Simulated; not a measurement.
# Cl: a listed cell, distorted in several ways, part 2 of 2

Aim: see how energy, forces, stress and gap of Cl answer to moves of single atoms, random distortions, further strains and shifts, swapped elements, distortions that keep the symmetry. Nothing is relaxed unless a step says so.

DFT PBEsol, scalar-relativistic, plane waves, PAW. Earlier steps stand in the parts before.

### Step 7. A change within the space group

Against the listed cell: strain xx, yy, zz, yz, xz, xy = +2.4, -0.7, +2.2, +0.0, +0.0, +0.0 %; atoms moved by 0.10 Å root mean square, at most 0.10 Å.

File input.yaml:

```yaml
crystal:
  lattice:
    - [3.19566, -2.2240512, 0.0]
    - [3.19566, 2.2240512, 0.0]
    - [0.0, 0.0, 8.4376726]
  atoms:
    - { symbol: Cl, position: [0.1374595314, 0.8625404686, 0.0885895062] }
    - { symbol: Cl, position: [0.6374595314, 0.3625404686, 0.4114104938] }
    - { symbol: Cl, position: [0.8625404686, 0.1374595314, 0.9114104938] }
    - { symbol: Cl, position: [0.3625404686, 0.6374595314, 0.5885895062] }
basis:
  ecutwfc: 420
kpoints:
  mp_grid: { grid: [8, 8, 4] }
hamiltonian:
  xc: pbesol
scf:
  occupations: { method: gaussian, width: 0.02 }
output:
  forces: true
  stress: true
  eigenvalues: true
  populations: true
```

Run with:

```sh
> dft run input.yaml --threads 1 --pin off --max-ram 1331MiB --backend cpu --events-out ev --progress --plain --runs-dir out
```

The log of the run, shortened:

```text
Warning: RAYON_NUM_THREADS=1 ignored (pool sized by the plan → 1); use --threads N
[...]
Pseudopotentials: kind: paw
Pseudopotential: Cl, paw, valence charge 7, recommended cutoff 420 eV (normal), Cl.paw
Functional definition: PBEsol
[...]
Crystal: 4 atoms, lattice volume = 119.938 Å³
Basis set: ecut = 420 eV, 2381 PW (Γ), exchange–correlation on 54×54×120 points (8 copies of the dense FFT grid, shifted against one another)
Bands: 18, of which v1, the nominal top of the filled ones, is band 14 counted from 1 (13 counted from 0)
Symmetry: 8 space group operations
Space group: Cmce (ITA 64), of the structure as read, at distance tolerance 4.9e-5 Å
k-points: 63 of 256
[...]
SCF iter   1: F=—  HF=-4242.983372 eV  |F-HF|=—  |Δ(HF+E_count)|=         —  Δρ=3.41e-3  dr2=1.33e-2  ethr=1.77e-3  ⟨swp⟩=6.5  Hψ=6536  notcnv=0
[...]
Free energy (F): -4242.981671 eV
[...]
E sigma→0 (E₀):  -4242.981671 eV
Fermi energy:    1.791844 eV
[...]
--- Forces (eV/Å), atoms counted from 1 ---
  atom   1  Cl    -0.00000000    -0.83285330     1.24826335
  atom   2  Cl     0.00000000    -0.83285330    -1.24826335
  atom   3  Cl     0.00000000     0.83285330    -1.24826335
  atom   4  Cl    -0.00000000     0.83285330     1.24826335
[...]
--- Stress (GPa, compression-positive) ---
        0.078694       0.000000      -0.000000
        0.000000       2.935345       0.000000
       -0.000000       0.000000       3.889906
  P = ⅓ Tr σ = 2.3013 GPa (23.013 kbar)
--- Band table (eV; the first three rows and the last of 63) ---
  k-point 0: bands = ["-16.9744", "-16.8635", "-12.0411", "-11.6691", "-5.2691", "-4.6511", "-2.7945", "-2.5407", "-2.2964", "-2.2862", "-0.3247", "-0.3005", "0.1765", "0.2285", "3.2365", "3.8177", "6.7899", "7.6541"]
[...]
--- Löwdin populations: 4 sites ---
  site symbol       q [e]
     0     Cl      6.9405
     1     Cl      6.9405
     2     Cl      6.9405
     3     Cl      6.9405
  spilling = 0.008498 (of n_electrons = 28.000000)
```

Run time: 16 s. Hardware: 1 thread of an x86-64 CPU, shared host; peak memory 0.41 GiB.

Per atom:

```csv
atom,Löwdin electrons
Cl1,6.94
Cl2,6.94
Cl3,6.94
Cl4,6.94
```

The Löwdin counts miss 0.24 of the 28 electrons, which the atomic orbitals do not span, so they are no charges.

### Step 8. A single atom displaced

Against the listed cell: atom 1 (Cl) moved by 0.15 Å.

File input.yaml:

```yaml
crystal:
  lattice:
    - [3.12, -2.24, 0.0]
    - [3.12, 2.24, 0.0]
    - [0.0, 0.0, 8.26]
  atoms:
    - { symbol: Cl, position: [0.0965178571, 0.9034821429, 0.1] }
    - { symbol: Cl, position: [0.63, 0.37, 0.4] }
    - { symbol: Cl, position: [0.87, 0.13, 0.9] }
    - { symbol: Cl, position: [0.37, 0.63, 0.6] }
basis:
  ecutwfc: 420
kpoints:
  mp_grid: { grid: [8, 8, 4] }
hamiltonian:
  xc: pbesol
scf:
  occupations: { method: gaussian, width: 0.02 }
output:
  forces: true
  stress: true
  eigenvalues: true
```

Run with:

```sh
> dft run input.yaml --threads 1 --pin off --max-ram 1331MiB --backend cpu --events-out ev --progress --plain --runs-dir out
```

The log of the run, shortened:

```text
Warning: RAYON_NUM_THREADS=1 ignored (pool sized by the plan → 1); use --threads N
[...]
Pseudopotentials: kind: paw
Pseudopotential: Cl, paw, valence charge 7, recommended cutoff 420 eV (normal), Cl.paw
Functional definition: PBEsol
[...]
Crystal: 4 atoms, lattice volume = 115.455 Å³
Basis set: ecut = 420 eV, 2287 PW (Γ), exchange–correlation on 54×54×120 points (8 copies of the dense FFT grid, shifted against one another)
Bands: 18, of which v1, the nominal top of the filled ones, is band 14 counted from 1 (13 counted from 0)
Symmetry: 2 space group operations
Space group: Cm (ITA 8), of the structure as read, at distance tolerance 4.9e-5 Å
k-points: 78 of 256 (time reversal used)
[...]
SCF iter   1: F=—  HF=-4243.103274 eV  |F-HF|=—  |Δ(HF+E_count)|=         —  Δρ=3.51e-3  dr2=1.36e-2  ethr=1.77e-3  ⟨swp⟩=6.5  Hψ=8113  notcnv=0
[...]
SCF iter   7: F=-4243.101203 eV  HF=-4243.101203 eV  |F-HF|=1.97e-8  |Δ(HF+E_count)|=   5.62e-8  Δρ=2.36e-6  dr2=6.83e-9  ethr=3.57e-10  ⟨swp⟩=4.2  Hψ=4910  notcnv=0
[...]
SCF converged after 7 iterations
Free energy (F): -4243.101203 eV
[...]
E sigma→0 (E₀):  -4243.101203 eV
Fermi energy:    1.780767 eV
[...]
--- Forces (eV/Å), atoms counted from 1 ---
  atom   1  Cl     0.00000000    -0.68132830     1.19528511
  atom   2  Cl     0.00000000     0.17943627     0.09487486
  atom   3  Cl     0.00000000     0.69494740    -1.18628672
  atom   4  Cl     0.00000000    -0.19304787    -0.10387390
[...]
--- Stress (GPa, compression-positive) ---
        0.204256       0.000000       0.000000
        0.000000       0.170354      -2.138817
        0.000000      -2.138817       1.328527
  P = ⅓ Tr σ = 0.5677 GPa (5.677 kbar)
--- Band table (eV; the first three rows and the last of 78) ---
  k-point 0: bands = ["-16.6978", "-15.9292", "-12.0681", "-11.4988", "-5.0649", "-4.0810", "-2.4921", "-2.0972", "-1.9972", "-1.5831", "-0.1616", "0.1759", "0.4064", "0.5057", "3.0183", "3.8922", "7.1063", "7.6383"]
[...]
```

Run time: 24 s. Hardware: 1 thread of an x86-64 CPU, shared host; peak memory 0.42 GiB.

Sizes of the forces (eV/Å): Cl1 1.38, Cl2 0.20, Cl3 1.37, Cl4 0.22.

### Step 9. Random moves and strain, cell strained

The change: strain xx, yy, zz, yz, xz, xy = +3.2, +3.2, +5.2, -3.0, -1.5, -2.3 %; atoms moved by 0.25 Å root mean square, at most 0.35 Å.

File input.yaml:

```yaml
crystal:
  lattice:
    - [3.2718992, -2.384372, 0.0198384]
    - [3.168904, 2.2409144, -0.1145616]
    - [-0.1253868, -0.2478, 8.6869594]
  atoms:
    - { symbol: Cl, position: [0.1520394918, 0.8355662775, 0.0814164649] }
    - { symbol: Cl, position: [0.6732738095, 0.3254345238, 0.381653753] }
    - { symbol: Cl, position: [0.8450069254, 0.2005828182, 0.9281610169] }
    - { symbol: Cl, position: [0.3296820055, 0.6384141484, 0.6087687651] }
basis:
  ecutwfc: 420
kpoints:
  mp_grid: { grid: [8, 8, 4] }
hamiltonian:
  xc: pbesol
scf:
  occupations: { method: gaussian, width: 0.02 }
output:
  forces: true
  stress: true
  eigenvalues: true
  populations: true
```

Run with:

```sh
> dft run input.yaml --threads 1 --pin off --max-ram 1331MiB --backend cpu --events-out ev --progress --plain --runs-dir out
```

The log of the run, shortened:

```text
Warning: RAYON_NUM_THREADS=1 ignored (pool sized by the plan → 1); use --threads N
[...]
Pseudopotentials: kind: paw
Pseudopotential: Cl, paw, valence charge 7, recommended cutoff 420 eV (normal), Cl.paw
Functional definition: PBEsol
[...]
Crystal: 4 atoms, lattice volume = 129.193 Å³
Basis set: ecut = 420 eV, 2537 PW (Γ), exchange–correlation on 60×54×120 points (8 copies of the dense FFT grid, shifted against one another)
Bands: 18, of which v1, the nominal top of the filled ones, is band 14 counted from 1 (13 counted from 0)
Symmetry: 1 space group operations
Space group: P1 (ITA 1), of the structure as read, at distance tolerance 5.1e-5 Å
k-points: 132 of 256 (time reversal used)
[...]
SCF iter   1: F=—  HF=-4241.999286 eV  |F-HF|=—  |Δ(HF+E_count)|=         —  Δρ=3.03e-3  dr2=1.28e-2  ethr=1.77e-3  ⟨swp⟩=6.6  Hψ=13122  notcnv=0
[...]
Free energy (F): -4241.998602 eV
[...]
E sigma→0 (E₀):  -4241.998602 eV
Fermi energy:    -0.171440 eV
[...]
--- Forces (eV/Å), atoms counted from 1 ---
  atom   1  Cl     0.32521856     1.49795520    -0.66741703
  atom   2  Cl    -0.22515174     1.60237679     2.08008484
  atom   3  Cl    -0.33996647    -1.42964569     0.73323477
  atom   4  Cl     0.23990162    -1.67067419    -2.14590272
[...]
--- Stress (GPa, compression-positive) ---
        0.490717       0.171380       0.998930
        0.171380      -6.199711      -2.291044
        0.998929      -2.291042      -8.562508
  P = ⅓ Tr σ = -4.7572 GPa (-47.572 kbar)
--- Band table (eV; the first three rows and the last of 132) ---
  k-point 0: bands = ["-16.7699", "-14.7998", "-13.2707", "-12.9793", "-5.4797", "-3.9767", "-3.1707", "-2.5113", "-1.7179", "-1.6666", "-1.3709", "-1.3233", "-1.1197", "-0.6360", "0.3281", "1.3095", "6.2409", "7.7857"]
[...]
--- Löwdin populations: 4 sites ---
  site symbol       q [e]
     0     Cl      6.9219
     1     Cl      7.0149
     2     Cl      6.9379
     3     Cl      7.0219
  spilling = 0.003690 (of n_electrons = 28.000000)
```

Run time: 54 s. Hardware: 1 thread of an x86-64 CPU, shared host; peak memory 0.52 GiB.

By site:

```csv
atom,Löwdin electrons
Cl1,6.92
Cl2,7.01
Cl3,6.94
Cl4,7.02
```

Sizes of the forces (eV/Å): Cl1 1.67, Cl2 2.64, Cl3 1.64, Cl4 2.73.

### Step 10. Results

The summary covers parts 1 to 2.

```
step                                        case  energy (meV/atom)  pressure (GPa)  largest force (eV/Å)  gap on the mesh (eV)
   2                  a change within a subgroup               +0.0             1.1                  5.02                  1.17
   3                  a change within a subgroup             -154.9             0.4                  2.56                  1.81
   5  one element swapped, cell strained: Cl → I                n/a             1.6                  2.07                  1.88
   6             a change within the space group             -199.6            -1.1                  0.47                  2.24
   7             a change within the space group             -172.2             2.3                  1.50                  2.79
   8                     a single atom displaced             -202.1             0.6                  1.38                  2.48
   9      random moves and strain, cell strained              +73.6            -4.8                  2.73                  0.74
```

Energies are counted from step 2, with the smearing taken to zero. Other atoms or functionals have another zero of energy (n/a). 

In words: Among the distorted cells of the listed formula and level the gap runs from 0.74 eV to 2.79 eV. These runs have no spin-orbit coupling; with I it would split and shift bands.

The gaps are Kohn-Sham values of a semilocal functional, not quasiparticle or optical gaps. Such gaps usually fall short of the measured ones; spin-orbit coupling, left out here, narrows gaps with I, so the two errors partly cancel.
